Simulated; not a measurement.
# CH3F3MoOS: one molecule under many settings

Aim: run CH3F3MoOS under a spread of inputs, and see what each costs and gives.

Computed with an electronic-structure code, Gaussian basis. Level: the settings change from run to run.

1 further run of the same task is left out (for a known fault of the program). Runs told in other sessions of the task aren't counted.

## Step 1: The molecule

The structure was relaxed beforehand with PBE0-D4 in a triple-zeta def2 set. Mo takes a core potential in def2 sets; no spin-orbit term is included.

SMILES `C[O][Mo]([F])([F])([F])=[S]`, 10 atoms, charge 0, spin multiplicity 1.

Atoms are counted from 1 here; the program's logs count them from 0.

Bond lengths: C1–O2 1.401 Å, C1–H8 1.091 Å, C1–H9 1.095 Å, C1–H10 1.094 Å, O2–Mo3 1.826 Å, Mo3–F4 1.863 Å, Mo3–F5 1.844 Å, Mo3–F6 1.848 Å, Mo3–S7 2.075 Å. Angles: O2–C1–H8 108.5°, O2–C1–H9 109.2°, O2–C1–H10 110.1°, H8–C1–H9 109.8°, H8–C1–H10 109.5°, H9–C1–H10 109.8°, C1–O2–Mo3 137.2°, O2–Mo3–F4 85.0°, O2–Mo3–F5 149.6°, O2–Mo3–F6 90.3°, O2–Mo3–S7 104.8°, F4–Mo3–F5 82.5°, F4–Mo3–F6 146.5°, F4–Mo3–S7 107.1°, F5–Mo3–F6 85.1°, F5–Mo3–S7 105.4°, F6–Mo3–S7 106.2°.

Coordinates:

```xyz
10
charge 0, multiplicity 1
C     0.29448   -1.68653    0.20936
O     0.68700   -0.34421    0.13185
Mo   -0.11913    1.27416   -0.12231
F    -1.07809    0.40448   -1.46250
F    -1.63277    2.32469   -0.05494
F     0.02084    1.63714    1.68477
S     1.31806    2.44021   -1.06116
H     1.17038   -2.31340    0.03278
H    -0.46350   -1.88505   -0.55522
H    -0.11419   -1.90260    1.20037
```

## Step 2: BLYP/def2-TZVP

Options: a grid of angular degree 11, D3(BJ) dispersion, high accuracy.

File in.yaml:

```yaml
crystal:
  periodic: [false, false, false]
  atoms:
    - {symbol: C, position_ang: [0.294485, -1.686528, 0.209364]}
    - {symbol: O, position_ang: [0.687004, -0.344213, 0.131848]}
    - {symbol: Mo, position_ang: [-0.119126, 1.274160, -0.122308]}
    - {symbol: F, position_ang: [-1.078090, 0.404480, -1.462498]}
    - {symbol: F, position_ang: [-1.632767, 2.324689, -0.054942]}
    - {symbol: F, position_ang: [0.020842, 1.637144, 1.684773]}
    - {symbol: S, position_ang: [1.318064, 2.440215, -1.061163]}
    - {symbol: H, position_ang: [1.170376, -2.313399, 0.032779]}
    - {symbol: H, position_ang: [-0.463499, -1.885046, -0.555220]}
    - {symbol: H, position_ang: [-0.114190, -1.902602, 1.200366]}
basis:
  gaussian: {orbitals: def2-TZVP, final_grid: {core_spheres: 5, valence_spheres: 4, degree: 11}}
hamiltonian: {xc: {name: BLYP}, dispersion: d3bj}
accuracy: high
output: {forces: true}
```

On the command line:

```sh
> dft run in.yaml --threads 4 --pin off --events-out ev --progress --plain --max-ram 11315MiB
```

Log:

```text
Functional definition: BLYP
  name "BLYP"
  cite "Becke, Phys. Rev. A 38, 3098 (1988) doi:10.1103/PhysRevA.38.3098"
  cite "Lee, Yang & Parr, Phys. Rev. B 37, 785 (1988) doi:10.1103/PhysRevB.37.785"
  parameter beta = 0.0042
  parameter a = 0.04918
  parameter b = 0.132
  parameter c = 0.2533
  parameter d = 0.349
  exchange = b88_x(beta = beta)
  correlation = lyp_c(a = a, b = b, c = c, d = d)
4472 factors; integrals over basis functions are off by at most 3.7e-8 eV
mean field evaluation 1: about -23968.3319 eV, gradient 9.9e1 eV
mean field evaluation 2: about -23715.6378 eV, gradient 3.6e2 eV
mean field evaluation 4: about -23975.4003 eV, gradient 7.2e1 eV
mean field evaluation 8: about -23984.6282 eV, gradient 6.0e0 eV
mean field evaluation 16: about -23984.6584 eV, gradient 4.3e-3 eV
mean field evaluation 32: about -23984.6584 eV, gradient 4.3e-7 eV
mean field -23984.65840166 eV, -881.4199388755 hartree, gradient 6.7e-8 eV, S^2 0.000000; 0 other end points of the search recorded, 0 dependent functions left out
the calculation of the forces begins
reference -23984.65848734 eV, -881.4199420245 hartree; 37, 37 occupied and 213, 213 virtual orbitals, 4472 factors
Total energy: -23985.25081863 eV, -881.4417097977 hartree
Atom 0 at     0.294485    -1.686528     0.209364 Å, force    -0.139225    -0.608422     0.002963 eV/Å
Atom 1 at     0.687004    -0.344213     0.131848 Å, force     0.862433    -0.581227     0.037074 eV/Å
Atom 2 at    -0.119126     1.274160    -0.122308 Å, force    -0.296136     0.155971     0.117461 eV/Å
Atom 3 at    -1.078090     0.404480    -1.462498 Å, force    -0.631198    -0.557105    -0.909284 eV/Å
Atom 4 at    -1.632767     2.324689    -0.054942 Å, force    -1.006365     0.682113     0.037264 eV/Å
Atom 5 at     0.020842     1.637144     1.684773 Å, force     0.120094     0.317319     1.349475 eV/Å
Atom 6 at     1.318064     2.440215    -1.061163 Å, force     1.109411     0.750646    -0.690917 eV/Å
Atom 7 at     1.170376    -2.313399     0.032779 Å, force     0.145696    -0.060765     0.001944 eV/Å
Atom 8 at    -0.463499    -1.885046    -0.555220 Å, force    -0.088892    -0.052786    -0.120322 eV/Å
Atom 9 at    -0.114190    -1.902602     1.200366 Å, force    -0.075818    -0.045744     0.174343 eV/Å
Dipole moment:     0.263448    -0.675413     0.041655 e Å
```

Wall time 12 s (4 threads of Arm Neoverse V2, shared host); peak memory 1.5 GiB.

Largest force 1.507 eV/Å, dipole 3.49 D.

## Step 3: wB97/def2-mTZVP

in.yaml, as its differences from that of step 2:

```diff
@@ -14,5 +14,4 @@
 basis:
-  gaussian: {orbitals: def2-TZVP, final_grid: {core_spheres: 5, valence_spheres: 4, degree: 11}}
-hamiltonian: {xc: {name: BLYP}, dispersion: d3bj}
-accuracy: high
+  gaussian: {orbitals: def2-mTZVP}
+hamiltonian: {xc: {name: wB97}}
 output: {forces: true}
```

The command is unchanged.

Log:

```text
Functional definition: wB97
  name "wB97"
  cite "Chai & Head-Gordon, J. Chem. Phys. 128, 084106 (2008) doi:10.1063/1.2834918"
  cite "Becke, J. Chem. Phys. 107, 8554 (1997) doi:10.1063/1.475007"
  parameter omega = 0.4/bohr
  parameter cx1 = 1.13116
  parameter cx2 = -2.74915
  parameter cx3 = 12.0900
  parameter cx4 = -5.71642
  parameter css1 = -2.55352
  parameter css2 = 11.8926
  parameter css3 = -26.9452
  parameter css4 = 17.0927
  parameter cos1 = 3.99051
  parameter cos2 = -17.0066
  parameter cos3 = 1.07292
  parameter cos4 = 8.88211
  # The coefficients of nought are those of the uniform gas.
  exchange = spin_sum(e_x_unif_sr(omega)*poly(b97_u_x, 1, cx1, cx2, cx3, cx4)) + exact_x_lr(omega)
  correlation = spin_sum(e_c_pw_same_spin*poly(b97_u_same, 1, css1, css2, css3, css4))
      + integral(e_c_pw_opposite_spin*poly(b97_u_opposite, 1, cos1, cos2, cos3, cos4))
1418 factors; their error is unknown
519 factors; integrals over basis functions are off by at most 1.5e-5 eV
mean field evaluation 1: about -23967.8420 eV, gradient 8.7e1 eV
mean field evaluation 2: about -23908.4658 eV, gradient 2.2e2 eV
mean field evaluation 4: about -23980.9002 eV, gradient 1.3e1 eV
mean field evaluation 8: about -23981.2294 eV, gradient 1.0e-1 eV
mean field evaluation 16: about -23981.1899 eV, gradient 3.5e-3 eV
mean field -23981.18990555 eV, -881.2924739945 hartree, gradient 6.8e-5 eV, S^2 0.000000; 0 other end points of the search recorded, 0 dependent functions left out
the calculation of the forces begins
reference -23981.18988837 eV, -881.2924733632 hartree; 37, 37 occupied and 127, 127 virtual orbitals, 1418 factors
Total energy: -23981.18988837 eV, -881.2924733632 hartree
Atom 0 at     0.294485    -1.686528     0.209364 Å, force    -0.201861    -0.489993     0.030829 eV/Å
Atom 1 at     0.687004    -0.344213     0.131848 Å, force     0.387735     0.131628     0.082956 eV/Å
Atom 2 at    -0.119126     1.274160    -0.122308 Å, force     1.004700     0.299778    -0.438273 eV/Å
Atom 3 at    -1.078090     0.404480    -1.462498 Å, force    -0.438261    -0.375953    -0.549079 eV/Å
Atom 4 at    -1.632767     2.324689    -0.054942 Å, force    -0.648412     0.390527     0.046437 eV/Å
Atom 5 at     0.020842     1.637144     1.684773 Å, force     0.033697     0.150381     0.766587 eV/Å
Atom 6 at     1.318064     2.440215    -1.061163 Å, force    -0.128907    -0.087954     0.083256 eV/Å
Atom 7 at     1.170376    -2.313399     0.032779 Å, force    -0.002162    -0.007075    -0.004329 eV/Å
Atom 8 at    -0.463499    -1.885046    -0.555220 Å, force    -0.008381    -0.005945    -0.016500 eV/Å
Atom 9 at    -0.114190    -1.902602     1.200366 Å, force     0.001852    -0.005394    -0.001883 eV/Å
Dipole moment:     0.333421    -0.643530     0.009960 e Å
```

Wall time 6.5 s (4 threads of Arm Neoverse V2, shared host).

Largest force 1.136 eV/Å, dipole 3.48 D.

## Step 4: PBE/def2-TZVPD

in.yaml, as its differences from that of step 3:

```diff
@@ -14,4 +14,4 @@
 basis:
-  gaussian: {orbitals: def2-mTZVP}
-hamiltonian: {xc: {name: wB97}}
+  gaussian: {orbitals: def2-TZVPD}
+hamiltonian: {xc: {name: PBE}}
 output: {forces: true}
```

Launched as before.

Log:

```text
Functional definition: PBE
  name "PBE"
  cite "Perdew, Burke & Ernzerhof, Phys. Rev. Lett. 77, 3865 (1996) doi:10.1103/PhysRevLett.77.3865"
  parent pbe
  parameter kappa = 0.804
  parameter beta = 0.06672455060314922
  exchange = pbe_x(kappa = kappa, mu = beta*pi^2/3)
  correlation = pbe_c(beta = beta)
1703 factors; their error is unknown
mean field evaluation 1: about -23957.2348 eV, gradient 9.2e1 eV
mean field evaluation 2: about -23731.0001 eV, gradient 3.4e2 eV
mean field evaluation 4: about -23963.4349 eV, gradient 6.6e1 eV
mean field evaluation 8: about -23971.6417 eV, gradient 4.9e0 eV
mean field evaluation 16: about -23971.6631 eV, gradient 3.5e-2 eV
mean field -23971.66309980 eV, -880.9423703408 hartree, gradient 4.5e-5 eV, S^2 0.000000; 0 other end points of the search recorded, 0 dependent functions left out
the calculation of the forces begins
reference -23971.66317136 eV, -880.9423729707 hartree; 37, 37 occupied and 273, 273 virtual orbitals, 1703 factors
Total energy: -23971.66317136 eV, -880.9423729707 hartree
Atom 0 at     0.294485    -1.686528     0.209364 Å, force     0.015265    -0.110396     0.028640 eV/Å
Atom 1 at     0.687004    -0.344213     0.131848 Å, force     0.542593    -0.472867     0.089613 eV/Å
Atom 2 at    -0.119126     1.274160    -0.122308 Å, force    -0.261255     0.033355     0.118124 eV/Å
Atom 3 at    -1.078090     0.404480    -1.462498 Å, force    -0.376408    -0.349994    -0.547177 eV/Å
Atom 4 at    -1.632767     2.324689    -0.054942 Å, force    -0.634881     0.479549     0.013796 eV/Å
Atom 5 at     0.020842     1.637144     1.684773 Å, force     0.075166     0.151813     0.761676 eV/Å
Atom 6 at     1.318064     2.440215    -1.061163 Å, force     0.738519     0.601108    -0.479303 eV/Å
Atom 7 at     1.170376    -2.313399     0.032779 Å, force     0.207014    -0.184970    -0.039828 eV/Å
Atom 8 at    -0.463499    -1.885046    -0.555220 Å, force    -0.196064    -0.065020    -0.183456 eV/Å
Atom 9 at    -0.114190    -1.902602     1.200366 Å, force    -0.109950    -0.082579     0.237914 eV/Å
Dipole moment:     0.241294    -0.677928     0.054896 e Å
```

It took 6 s on 4 threads of Arm Neoverse V2, shared host.

Largest force 1.066 eV/Å, dipole 3.47 D.

## Step 5: r2SCAN50/x2c-TZVPPall

Options: D3(BJ) with three-body dispersion, relativity set to scalar.

in.yaml, as its differences from that of step 4:

```diff
@@ -14,4 +14,4 @@
 basis:
-  gaussian: {orbitals: def2-TZVPD}
-hamiltonian: {xc: {name: PBE}}
+  gaussian: {orbitals: x2c-TZVPPall}
+hamiltonian: {xc: {name: r2SCAN50}, dispersion: d3bjatm, pseudopotentials: {relativity: scalar}}
 output: {forces: true}
```

The command is unchanged.

Log:

```text
Functional definition: r2SCAN50
  name "r2SCAN50"
  cite "Bursch, Neugebauer, Ehlert & Grimme, J. Chem. Phys. 156, 134105 (2022) doi:10.1063/5.0086040"
  cite "Furness, Kaplan, Ning, Perdew & Sun, J. Phys. Chem. Lett. 11, 8208 (2020) doi:10.1021/acs.jpclett.0c02405"
  cite "Furness, Kaplan, Ning, Perdew & Sun, J. Phys. Chem. Lett. 11, 9248 (2020) doi:10.1021/acs.jpclett.0c03077"
  parent r2scan
  parameter a = 0.5
  parameter k0 = 0.174
  parameter k1 = 0.065
  parameter a1 = 4.9479
  exchange = (1 - a)*r2scan_x(k0 = k0, k1 = k1, a1 = a1) + a*exact_x
  correlation = r2scan_c
2099 factors; their error is unknown
mean field evaluation 1: about -132311.2977 eV, gradient 8.0e1 eV
mean field evaluation 2: about -132249.9107 eV, gradient 2.2e2 eV
mean field evaluation 4: about -132320.7798 eV, gradient 1.5e1 eV
mean field evaluation 8: about -132321.2359 eV, gradient 1.2e-1 eV
mean field evaluation 16: about -132321.6811 eV, gradient 4.6e-3 eV
mean field -132321.68109871 eV, -4862.7320895207 hartree, gradient 8.8e-5 eV, S^2 0.000000; 0 other end points of the search recorded, 0 dependent functions left out
the calculation of the forces begins
reference -132321.68111278 eV, -4862.7320900378 hartree; 51, 51 occupied and 267, 267 virtual orbitals, 2099 factors
Total energy: -132321.78323520 eV, -4862.7358429675 hartree
Relativity: scalar
Atom 0 at     0.294485    -1.686528     0.209364 Å, force    -0.058920    -0.036166    -0.027848 eV/Å
Atom 1 at     0.687004    -0.344213     0.131848 Å, force    -0.513306     0.477589    -0.064765 eV/Å
Atom 2 at    -0.119126     1.274160    -0.122308 Å, force     0.261330     0.035979    -0.156987 eV/Å
Atom 3 at    -1.078090     0.404480    -1.462498 Å, force     0.368005     0.343014     0.548991 eV/Å
Atom 4 at    -1.632767     2.324689    -0.054942 Å, force     0.636369    -0.490694    -0.005359 eV/Å
Atom 5 at     0.020842     1.637144     1.684773 Å, force    -0.080042    -0.153264    -0.754419 eV/Å
Atom 6 at     1.318064     2.440215    -1.061163 Å, force    -0.737320    -0.590720     0.478979 eV/Å
Atom 7 at     1.170376    -2.313399     0.032779 Å, force    -0.286692     0.237608     0.056854 eV/Å
Atom 8 at    -0.463499    -1.885046    -0.555220 Å, force     0.263498     0.077276     0.258754 eV/Å
Atom 9 at    -0.114190    -1.902602     1.200366 Å, force     0.147077     0.099378    -0.334199 eV/Å
Dipole moment:     0.361443    -0.616751    -0.011506 e Å
```

Wall time 17 s (4 threads of Arm Neoverse V2, shared host); peak memory 1.6 GiB.

Largest force 1.059 eV/Å, dipole 3.43 D.

[end of part 1 of 2]
